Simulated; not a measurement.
# ZrSc: a normal mode against strain, part 2 of 3

How does the energy of ZrSc (P-6m2, No. 187; 2 atoms in the cell) change over two coordinates at once? A grid of runs gives the map.

DFT LDA, scalar-relativistic, plane waves, PAW.

## (4) Second relaxation

input.yaml reads:

```yaml
crystal:
  lattice:
    - [3.1847292785, 0.0, 0.0]
    - [-1.5923646393, 2.7580564594, 0.0]
    - [0.0, 0.0, 5.0070756543]
  atoms:
    - { symbol: Zr, position: [0.6666666667, 0.3333333333, 0.0] }
    - { symbol: Sc, position: [0.0, 0.0, 0.5] }
basis:
  ecutwfc: 520.0
kpoints:
  mp_grid: { grid: [15, 15, 8] }
hamiltonian:
  xc: lda
  pseudopotentials: { kind: paw }
scf:
  occupations: { method: gaussian, width: 0.1 }
output:
  forces: true
  stress: true
  eigenvalues: true
  write_density: true
  write_potential: true
  elf: true
  volumetric_format: npy
relax:
  adjacent_minimum: "off"
  f_tol: 0.005
  max_steps: 80
  cell: { stress_tol: 0.05 }
```

Started as:

```
dft run input.yaml --threads 1 --pin off --max-ram 2048MiB --backend cpu --events-out ev --progress --plain --runs-dir out
```

The log of the run (excerpt; [...] marks lines left out):

```text
Warning: RAYON_NUM_THREADS=1 ignored (pool sized by the plan → 1); use --threads N
[...]
Pseudopotentials: kind: paw
Pseudopotential: Zr, paw, valence charge 12, recommended cutoff 420 eV (normal), Zr.paw
Pseudopotential: Sc, paw, valence charge 11, recommended cutoff 420 eV (normal), Sc.paw
Functional definition: SPW92
[...]
Crystal: 2 atoms, lattice volume = 43.980 Å³
Basis set: ecut = 520 eV, 1153 PW (Γ)
[...]
  F+E_penalty+E_count = -6166.48263336 eV   max|allowed force component| = 7.864e-17 eV/Å   (the final SCF, on the basis selected at the relaxed cell)
  cell:  # Å, volume = 43.9805 Å³
    - [3.184729278524776, 2.8867622966111384e-11, 0.0]
    - [-1.592364639287388, 2.7580564593641093, 0.0]
    - [0.0, 0.0, 5.0070756543]
  atoms:
    - { symbol: Zr, position: [0.6666666666666665, 0.3333333333333333, 0.0] }
    - { symbol: Sc, position: [-2.7755575615628914e-17, -4.484155085839415e-44, 0.49999999999999994] }
```

It took 51 s on 1 thread of Arm Neoverse N1, shared host; peak memory 0.45 GiB.

Relaxation path:

```csv
step,E - E(step 1) (eV/cell),largest force component (eV/Å),pressure (GPa),volume (Å³)
1,0.0000,0.0000,0.00,43.98
2,0.0000,0.0000,0.00,43.98
```

Step 1 is the start. Step 2 repeats the geometry before it on a plane-wave basis chosen anew for that cell, so its energy need not be comparable with the rows above.

|  | before | after | change |
| --- | --- | --- | --- |
| a (Å) | 3.185 | 3.185 | 0.0 % |
| b (Å) | 3.185 | 3.185 | 0.0 % |
| c (Å) | 5.007 | 5.007 | 0.0 % |
| volume (Å³/atom) | 21.99 | 21.99 | 0.0 % |
| shortest distance (Å) | 3.106 | 3.106 | 0.0 % |
| space group (0.01 Å) | P-6m2 | P-6m2 | same |

Forces and stress were held to the start's 12 operations: a distortion of lower symmetry was not tested.

Density in a lattice plane of the grid's cell (edges 3.18 and 5.01 Å, at 0.000 of the third edge), which holds Sc.

Values in e/Å³, 12 rows by 8 columns:
```
0.19 0.20 0.23 0.40 0.55 0.40 0.23 0.20
0.17 0.17 0.17 0.21 0.24 0.21 0.17 0.17
0.20 0.18 0.15 0.15 0.16 0.15 0.15 0.18
1.05 0.61 0.21 0.14 0.14 0.14 0.21 0.61
5.61 3.49 0.62 0.16 0.13 0.16 0.62 3.49
7.45 5.91 1.14 0.17 0.13 0.17 1.14 5.91
5.61 3.49 0.62 0.16 0.13 0.16 0.62 3.49
1.05 0.61 0.21 0.14 0.14 0.14 0.21 0.61
0.20 0.18 0.15 0.15 0.16 0.15 0.15 0.18
0.17 0.17 0.17 0.21 0.24 0.21 0.17 0.17
0.19 0.20 0.23 0.40 0.55 0.40 0.23 0.20
0.20 0.21 0.28 0.58 0.87 0.58 0.28 0.21
```
Columns run along the first of these edges and rows up along the second, over one cell in 8 and 12 even steps from the bottom left corner. Atoms in the plane (fractional): Sc at (1.00, 0.50).

ELF in the same plane.

Ten even steps from ' ' (0.00) to '@' (0.76):
```
@@%%**--::::--++++++--::::--**%%
@@%%**==::::::------::::::==**%%
%%%%**==--::..::::::..::--==**%%
**++++==--::::::::::::::--==++++
::::::::------======------::::::
--::......::==++**++==::......::
%%##++--....--++**++--....--++##
%%@@@@##--....--==--....--##@@@@
--++%%@@**::..::--::..::**@@%%++
  ::##@@##::..::::::..::##@@##::
--++%%@@**::..::--::..::**@@%%++
%%@@@@##--....--==--....--##@@@@
%%##++--....--++**++--....--++##
--::......::==++**++==::......::
::::::::------======------::::::
**++++==--::::::::::::::--==++++
%%%%**==--::..::::::..::--==**%%
@@%%**==::::::------::::::==**%%
@@%%**--::::--++++++--::::--**%%
@@%%**--::--==******==--::--**%%
```
Columns run along the first of these edges and rows up along the second, over one cell in 16 and 20 even steps from the bottom left corner. Atoms in the plane (fractional): Sc at (1.00, 0.50).

Both are smooth fields of the valence electrons: close to the nuclei they are not physical.

Outside the cores ELF peaks at 0.76 between the atoms, 2.1 Å from Sc.

## (5) The zero of the map

input.yaml reads:

```yaml
crystal:
  lattice:
    - [3.1847292785, 0.0, 0.0]
    - [-1.5923646393, 2.7580564594, 0.0]
    - [0.0, 0.0, 5.0070756543]
  atoms:
    - { symbol: Zr, position: [0.6666666667, 0.3333333333, 0.0] }
    - { symbol: Sc, position: [0.0, 0.0, 0.5] }
basis:
  ecutwfc: 520.0
kpoints:
  mp_grid: { grid: [18, 18, 10] }
hamiltonian:
  xc: lda
  pseudopotentials: { kind: paw }
scf:
  occupations: { method: gaussian, width: 0.15 }
output:
  forces: true
  stress: true
  eigenvalues: true
```

Started as:

```
dft run input.yaml --threads 1 --pin off --max-ram 2048MiB --backend cpu --events-out ev --progress --plain --runs-dir out
```

The log of the run (excerpt; [...] marks lines left out):

```text
[...]
SCF converged after 7 iterations
Free energy (F): -6166.494212 eV
[...]
E sigma→0 (E₀):  -6166.475688 eV
Entropy (-TS):   -0.037049 eV (-18.525 meV/atom)
Fermi energy:    12.391845 eV
[...]
--- Forces (eV/Å), atoms counted from 1 ---
  atom   1  Zr     0.00000000     0.00000000     0.00000000
  atom   2  Sc    -0.00000000    -0.00000000     0.00000000
[...]
--- Stress (GPa, compression-positive) ---
       -0.050603       0.000000       0.000000
       -0.000000      -0.050603       0.000000
        0.000000       0.000000       0.175537
  P = ⅓ Tr σ = 0.0248 GPa (0.248 kbar)
--- Band table (eV; the first three rows and the last of 222) ---
  k-point 0: bands = ["-36.1598", "-35.9179", "-15.2661", "-14.8522", "-14.8522", "-13.9404", "-13.6052", "-13.6052", "6.9964", "9.9355", "13.6707", "13.6707", "13.7390", "14.1016", "14.4893", "14.4893"]
[...]
```

It took 29 s on 1 thread of Arm Neoverse N1, shared host; peak memory 0.5 GiB.

## (6) Normal modes

Changes to input.yaml since step 5:

```diff
@@ -18,4 +18,8 @@
 output:
-  forces: true
-  stress: true
   eigenvalues: true
+phonons:
+  method: fd
+  supercell: [1, 1, 1]
+  amplitude: 0.02
+  eigenvectors: true
+  dielectric: false
```

Started as:

```
dft run input.yaml --threads 1 --pin off --max-ram 2048MiB --backend cpu --events-out ev --progress --plain --runs-dir out
```

The log of the run (excerpt; [...] marks lines left out):

```text
Warning: RAYON_NUM_THREADS=1 ignored (pool sized by the plan → 1); use --threads N
[...]
[... 4 set-up lines as earlier in the session ...]
[...]
Crystal: 2 atoms, lattice volume = 43.980 Å³
Basis set: ecut = 520 eV, 1153 PW (Γ)
[...]
  ASR residual: 1.137e-4 → 0.000e0 eV/Å²; symmetrization residual: 2.833e-5 eV/Å²
  largest component of a force at the reference: 1.1e-16 eV/Å
  ASR residual per site (eV/Å²): 1.14e-4 9.79e-5
  Γ frequencies (cm⁻¹): 0.00 0.00 0.00 104.07 104.07 173.64
  density of states and harmonic sums: on the 22×22×12 q-mesh, interpolated from the force constants of a 1×1×1 supercell (no non-analytic term)
  largest difference from the sums on the solved wave vectors: F 6.72e-1 eV, S 9.31e-4 and C_V 2.58e-4 eV/K
[...]
```

Run time: 6.9 min. Hardware: 1 thread of Arm Neoverse N1, shared host; peak memory 1.2 GiB.

The modes, lowest first (cm⁻¹, without the LO–TO term): 1: 0, 2: 0, 3: 0, 4: 104, 5: 104, 6: 174. Three modes near zero are the rigid translations.

## (7) The grid

The energy is mapped over a normal mode and a strain (zone-centre modes of the cell shown) (x along [1 0 0], y along [1 2 0], z along [0 0 1] of the conventional cell).

The axes are (1) amplitude of mode 4 (104 cm⁻¹), largest displacement in the unstrained cell: 5 values from −0.212 Å; (2) equal normal strain along x, y and z: 5 values from −2.50 %.

Nothing else is relaxed (the pattern is fixed in fractional coordinates). Energies count from the relaxed high-symmetry cell. Points are written as (first, second).

Displacement patterns for an amplitude of 1 (Å):

| atom | x1 | y1 | z1 |
| --- | --- | --- | --- |
| Zr1 | -0.493 | 0.000 | 0.000 |
| Sc2 | 1.000 | 0.000 | 0.000 |

Of the runs on the grid, 8 are shown in the steps below; the others differ only in the two coordinates.

## (8) Point (0.000 Å, −2.50 %)

input.yaml reads:

```yaml
crystal:
  lattice:
    - [3.1051110466, 0.0, 0.0]
    - [-1.5525555233, 2.6891050479, 0.0]
    - [0.0, 0.0, 4.8818987629]
  atoms:
    - { symbol: Zr, position: [0.6666666667, 0.3333333333, 0.0] }
    - { symbol: Sc, position: [0.0, 0.0, 0.5] }
basis:
  ecutwfc: 520.0
kpoints:
  mp_grid: { grid: [18, 18, 10] }
hamiltonian:
  xc: lda
  pseudopotentials: { kind: paw }
scf:
  occupations: { method: gaussian, width: 0.15 }
output:
  forces: true
  stress: true
  eigenvalues: true
```

Started as:

```
dft run input.yaml --threads 1 --pin off --max-ram 2048MiB --backend cpu --events-out ev --progress --plain --runs-dir out
```

The log of the run (excerpt; [...] marks lines left out):

```text
Warning: RAYON_NUM_THREADS=1 ignored (pool sized by the plan → 1); use --threads N
[...]
[... 4 set-up lines as earlier in the session ...]
[...]
Crystal: 2 atoms, lattice volume = 40.764 Å³
Basis set: ecut = 520 eV, 1087 PW (Γ)
[...]
  atom   2  Sc     0.00000000     0.00000000     0.00000000
[...]
--- Stress (GPa, compression-positive) ---
        6.829835      -0.000000       0.000000
        0.000000       6.829835       0.000000
        0.000000       0.000000       7.469513
  P = ⅓ Tr σ = 7.0431 GPa (70.431 kbar)
--- Band table (eV; the first three rows and the last of 222) ---
  k-point 0: bands = ["-34.8341", "-34.5779", "-14.0389", "-13.4563", "-13.4563", "-12.5680", "-12.2060", "-12.2060", "8.0563", "10.9189", "14.8621", "14.8621", "15.2048", "15.3390", "15.7696", "15.7696"]
[...]
```

Wall time 26 s (1 thread of Arm Neoverse N1, shared host); peak memory 0.49 GiB.

On the map this point reads 68 meV.

## (9) Point (−0.106 Å, 0.00 %)

input.yaml reads:

```yaml
crystal:
  lattice:
    - [3.1847292785, 0.0, 0.0]
    - [-1.5923646393, 2.7580564594, 0.0]
    - [0.0, 0.0, 5.0070756543]
  atoms:
    - { symbol: Zr, position: [0.6830693826, 0.3333333333, 0.0] }
    - { symbol: Sc, position: [-0.0332838338, 0.0, 0.5] }
basis:
  ecutwfc: 520.0
kpoints:
  mp_grid: { grid: [18, 18, 10] }
hamiltonian:
  xc: lda
  pseudopotentials: { kind: paw }
scf:
  occupations: { method: gaussian, width: 0.15 }
output:
  forces: true
  stress: true
  eigenvalues: true
```

Started as:

```
dft run input.yaml --threads 1 --pin off --max-ram 2048MiB --backend cpu --events-out ev --progress --plain --runs-dir out
```

The log of the run (excerpt; [...] marks lines left out):

```text
Warning: RAYON_NUM_THREADS=1 ignored (pool sized by the plan → 1); use --threads N
[...]
[... 4 set-up lines as earlier in the session ...]
[...]
Crystal: 2 atoms, lattice volume = 43.980 Å³
Basis set: ecut = 520 eV, 1153 PW (Γ)
[...]
  atom   2  Sc     0.18474295     0.01126910     0.00000000
[...]
--- Stress (GPa, compression-positive) ---
       -0.270411      -0.739083       0.000000
       -0.739083      -0.187055       0.000000
        0.000000       0.000000       0.275030
  P = ⅓ Tr σ = -0.0608 GPa (-0.608 kbar)
--- Band table (eV; the first three rows and the last of 984) ---
  k-point 0: bands = ["-36.1600", "-35.9193", "-15.2752", "-14.8544", "-14.8445", "-13.9387", "-13.6152", "-13.6010", "6.9984", "9.9400", "13.6042", "13.6942", "13.7398", "14.0101", "14.4524", "14.5871"]
[...]
```

It took 2.1 min on 1 thread of Arm Neoverse N1, shared host; peak memory 1.2 GiB.

Energy on the map's scale: 15 meV.

## (10) Grid point (0.000 Å, 1.25 %)

input.yaml reads:

```yaml
crystal:
  lattice:
    - [3.2245383945, 0.0, 0.0]
    - [-1.6122691973, 2.7925321651, 0.0]
    - [0.0, 0.0, 5.0696641]
  atoms:
    - { symbol: Zr, position: [0.6666666667, 0.3333333333, 0.0] }
    - { symbol: Sc, position: [0.0, 0.0, 0.5] }
basis:
  ecutwfc: 520.0
kpoints:
  mp_grid: { grid: [18, 18, 10] }
hamiltonian:
  xc: lda
  pseudopotentials: { kind: paw }
scf:
  occupations: { method: gaussian, width: 0.15 }
output:
  forces: true
  stress: true
  eigenvalues: true
```

Started as:

```
dft run input.yaml --threads 1 --pin off --max-ram 2048MiB --backend cpu --events-out ev --progress --plain --runs-dir out
```

The log of the run (excerpt; [...] marks lines left out):

```text
[...]
SCF converged after 7 iterations
Free energy (F): -6166.478956 eV
[...]
E sigma→0 (E₀):  -6166.460388 eV
Entropy (-TS):   -0.037137 eV (-18.568 meV/atom)
Fermi energy:    11.853507 eV
[...]
--- Forces (eV/Å), atoms counted from 1 ---
  atom   1  Zr    -0.00000000     0.00000000     0.00000000
  atom   2  Sc     0.00000000     0.00000000     0.00000000
[...]
--- Stress (GPa, compression-positive) ---
       -2.931944      -0.000000       0.000000
       -0.000000      -2.931944       0.000000
        0.000000       0.000000      -2.763969
  P = ⅓ Tr σ = -2.8760 GPa (-28.760 kbar)
--- Band table (eV; the first three rows and the last of 222) ---
  k-point 0: bands = ["-36.7900", "-36.5493", "-15.8550", "-15.5072", "-15.5072", "-14.5821", "-14.2627", "-14.2627", "6.5143", "9.4767", "13.0678", "13.1100", "13.1100", "13.5196", "13.8881", "13.8881"]
[...]
```

Run time: 31 s. Hardware: 1 thread of Arm Neoverse N1, shared host; peak memory 0.51 GiB.

That is 15 meV from the zero.

## (11) The same system, input altered

Changes to input.yaml since step 10:

```diff
@@ -8,4 +8,3 @@
     - { symbol: Sc, position: [0.0, 0.0, 0.5] }
-basis:
-  ecutwfc: 520.0
+  symmetry: { detect: false }
 kpoints:
@@ -17,5 +16,6 @@
   occupations: { method: gaussian, width: 0.15 }
+  convergence: { dr2_threshold: 1.0e-05 }
 output:
   forces: true
+  eigenvalues: true
   stress: true
-  eigenvalues: true
```

Started as:

```
dft run input.yaml --threads 1 --pin off --max-ram 2048MiB --backend cpu --events-out ev --progress --plain --runs-dir out
```

The log of the run:

```text
Warning: scf.convergence.dr2_threshold = 1e-5 eV is looser than this run's default, which is 1e-7 eV or tighter. The error in the forces grows as the threshold's square root, so leave the key out unless less accurate forces are enough
Warning: output.stress: scf.convergence.dr2_threshold = 1e-5 eV is looser than the 2e-10 eV advised for a printed stress (1e-10 eV for each atom of the cell: 2). What an SCF threshold leaves in a stress goes as its square root, and in the free energy as the threshold itself, and one threshold admits the most on a small cell: of the crystals measured, under no hybrid functional and no lock of the moments, on runs that ended without the residual-converged pass, on stresses that held no estimate of that error, the worst erred by over 100 MPa in a component at 1e-7 eV an atom and by under 5 at 1e-10. Set scf.convergence.dr2_threshold to 2e-10 eV or tighter. The threshold is an SCF's pass mark: one that does not reach it within its budget of iterations ends unconverged, or closes short of it on a stop that the run arms, and scf.convergence.dr2_threshold's page says what that costs each kind of run
Warning: RAYON_NUM_THREADS=1 ignored (pool sized by the plan → 1); use --threads N
[... 7 set-up lines as earlier in the session ...]
Crystal: 2 atoms, lattice volume = 45.650 Å³
Basis set: ecut = 420 eV, 905 PW (Γ)
Bands: 16, of which v1, the nominal top of the filled ones, is band 12 counted from 1 (11 counted from 0)
Symmetry: 1 space group operations
k-points: 1624 of 3240 (time reversal used)
[... 10 set-up lines as earlier in the session ...]
SCF iter   1: F=—  HF=-6166.479515 eV  |F-HF|=—  |Δ(HF+E_count)|=         —  Δρ=5.47e-3  dr2=7.49e-3  ethr=1.77e-3  ⟨swp⟩=4.1  Hψ=106492  notcnv=0
preconditioner: auto → none  [metal: Δε(μ)=0.005 eV  Ē_g=3.040 eV  σ=0.150 eV  W_gap=0.02  n_scr=8 (ndim 8)  ℏωp=14.5 eV  f_vac=0.000  D(μ)=3.29/eV (n_scr^D=34)  sad-step TF]
SCF iter   2: F=—  HF=-6166.478694 eV  |F-HF|=—  |Δ(HF+E_count)|=   8.22e-4  Δρ=3.28e-3  dr2=4.59e-3  ethr=3.26e-5  ⟨swp⟩=1.0  Hψ=38976  notcnv=0
SCF iter   3: F=—  HF=-6166.478529 eV  |F-HF|=—  |Δ(HF+E_count)|=   1.64e-4  Δρ=6.39e-4  dr2=5.66e-4  ethr=1.99e-5  ⟨swp⟩=2.0  Hψ=29358  notcnv=0
SCF iter   4: F=—  HF=-6166.478491 eV  |F-HF|=—  |Δ(HF+E_count)|=   3.80e-5  Δρ=4.06e-4  dr2=3.66e-4  ethr=2.46e-6  ⟨swp⟩=2.0  Hψ=31500  notcnv=0
SCF iter   5: F=—  HF=-6166.478456 eV  |F-HF|=—  |Δ(HF+E_count)|=   3.52e-5  Δρ=1.57e-4  dr2=5.13e-5  ethr=1.59e-6  ⟨swp⟩=1.0  Hψ=25909  notcnv=0
```

Run time: 2.6 min. Hardware: 1 thread of Arm Neoverse N1, shared host.

## (12) Why it ended so

The job was cancelled at its limit on wall time. It gives no final result.

The size of the job: 2 atoms, 16 bands, 5 SCF cycles over all loops.


## (13) Grid point (−0.106 Å, −2.50 %)

input.yaml reads:

```yaml
crystal:
  lattice:
    - [3.1051110466, 0.0, 0.0]
    - [-1.5525555233, 2.6891050479, 0.0]
    - [0.0, 0.0, 4.8818987629]
  atoms:
    - { symbol: Zr, position: [0.6830693826, 0.3333333333, 0.0] }
    - { symbol: Sc, position: [-0.0332838338, 0.0, 0.5] }
basis:
  ecutwfc: 520.0
kpoints:
  mp_grid: { grid: [18, 18, 10] }
hamiltonian:
  xc: lda
  pseudopotentials: { kind: paw }
scf:
  occupations: { method: gaussian, width: 0.15 }
output:
  forces: true
  stress: true
  eigenvalues: true
```

Started as:

```
dft run input.yaml --threads 1 --pin off --max-ram 2048MiB --backend cpu --events-out ev --progress --plain --runs-dir out
```

The log of the run (excerpt; [...] marks lines left out):

```text
[...]
SCF converged after 7 iterations
Free energy (F): -6166.414292 eV
[...]
E sigma→0 (E₀):  -6166.396006 eV
Entropy (-TS):   -0.036573 eV (-18.286 meV/atom)
Fermi energy:    13.542969 eV
[...]
--- Forces (eV/Å), atoms counted from 1 ---
  atom   1  Zr    -0.15817099    -0.02152792     0.00000000
  atom   2  Sc     0.15817298     0.02152792     0.00000000
[...]
--- Stress (GPa, compression-positive) ---
        6.517945      -0.898273       0.000000
       -0.898273       6.634585       0.000000
        0.000000       0.000000       7.503399
  P = ⅓ Tr σ = 6.8853 GPa (68.853 kbar)
--- Band table (eV; the first three rows and the last of 984) ---
  k-point 0: bands = ["-34.8349", "-34.5793", "-14.0498", "-13.4598", "-13.4456", "-12.5658", "-12.2173", "-12.2028", "8.0583", "10.9241", "14.7888", "14.8900", "15.2024", "15.2413", "15.7277", "15.8849"]
[...]
```

Wall time 1.9 min (1 thread of Arm Neoverse N1, shared host); peak memory 1.1 GiB.

Energy on the map's scale: 80 meV.

## (14) Grid point (−0.106 Å, 2.50 %)

Changes to input.yaml since step 13:

```diff
@@ -2,5 +2,5 @@
   lattice:
-    - [3.1051110466, 0.0, 0.0]
-    - [-1.5525555233, 2.6891050479, 0.0]
-    - [0.0, 0.0, 4.8818987629]
+    - [3.2643475105, 0.0, 0.0]
+    - [-1.6321737553, 2.8270078708, 0.0]
+    - [0.0, 0.0, 5.1322525457]
   atoms:
```

Started as:

```
dft run input.yaml --threads 1 --pin off --max-ram 2048MiB --backend cpu --events-out ev --progress --plain --runs-dir out
```

The log of the run (excerpt; [...] marks lines left out):

```text
Warning: RAYON_NUM_THREADS=1 ignored (pool sized by the plan → 1); use --threads N
[...]
[... 4 set-up lines as earlier in the session ...]
[...]
Crystal: 2 atoms, lattice volume = 47.362 Å³
Basis set: ecut = 520 eV, 1255 PW (Γ)
[...]
  atom   2  Sc     0.19655072     0.00339511     0.00000000
[...]
--- Stress (GPa, compression-positive) ---
       -5.607001      -0.616746       0.000000
       -0.616746      -5.553233       0.000000
        0.000000       0.000000      -5.167959
  P = ⅓ Tr σ = -5.4427 GPa (-54.427 kbar)
--- Band table (eV; the first three rows and the last of 984) ---
  k-point 0: bands = ["-37.3991", "-37.1576", "-16.4352", "-16.1374", "-16.1311", "-15.1949", "-14.9020", "-14.8895", "6.0625", "9.0420", "12.4364", "12.5103", "12.5908", "12.8750", "13.2778", "13.3933"]
[...]
```

It took 2.3 min on 1 thread of Arm Neoverse N1, shared host; peak memory 1.2 GiB.

On the map this point reads 76 meV.

## (15) Grid point (0.000 Å, −1.25 %)

input.yaml reads:

```yaml
crystal:
  lattice:
    - [3.1449201625, 0.0, 0.0]
    - [-1.5724600813, 2.7235807536, 0.0]
    - [0.0, 0.0, 4.9444872086]
  atoms:
    - { symbol: Zr, position: [0.6666666667, 0.3333333333, 0.0] }
    - { symbol: Sc, position: [0.0, 0.0, 0.5] }
basis:
  ecutwfc: 520.0
kpoints:
  mp_grid: { grid: [18, 18, 10] }
hamiltonian:
  xc: lda
  pseudopotentials: { kind: paw }
scf:
  occupations: { method: gaussian, width: 0.15 }
output:
  forces: true
  stress: true
  eigenvalues: true
```

Started as:

```
dft run input.yaml --threads 1 --pin off --max-ram 2048MiB --backend cpu --events-out ev --progress --plain --runs-dir out
```

The log of the run (excerpt; [...] marks lines left out):

```text
Warning: RAYON_NUM_THREADS=1 ignored (pool sized by the plan → 1); use --threads N
[...]
[... 4 set-up lines as earlier in the session ...]
[...]
Crystal: 2 atoms, lattice volume = 42.352 Å³
Basis set: ecut = 520 eV, 1117 PW (Γ)
[...]
  atom   2  Sc     0.00000000     0.00000000    -0.00000000
[...]
--- Stress (GPa, compression-positive) ---
        3.199781      -0.000000      -0.000000
       -0.000000       3.199781      -0.000000
       -0.000000      -0.000000       3.570231
  P = ⅓ Tr σ = 3.3233 GPa (33.233 kbar)
--- Band table (eV; the first three rows and the last of 222) ---
  k-point 0: bands = ["-35.5078", "-35.2614", "-14.6607", "-14.1690", "-14.1690", "-13.2697", "-12.9201", "-12.9201", "7.5096", "10.4157", "14.2543", "14.2543", "14.4504", "14.7077", "15.1160", "15.1160"]
[...]
```

Wall time 28 s (1 thread of Arm Neoverse N1, shared host); peak memory 0.5 GiB.

That is 17 meV from the zero.

(Continued in part 3 of 3.)
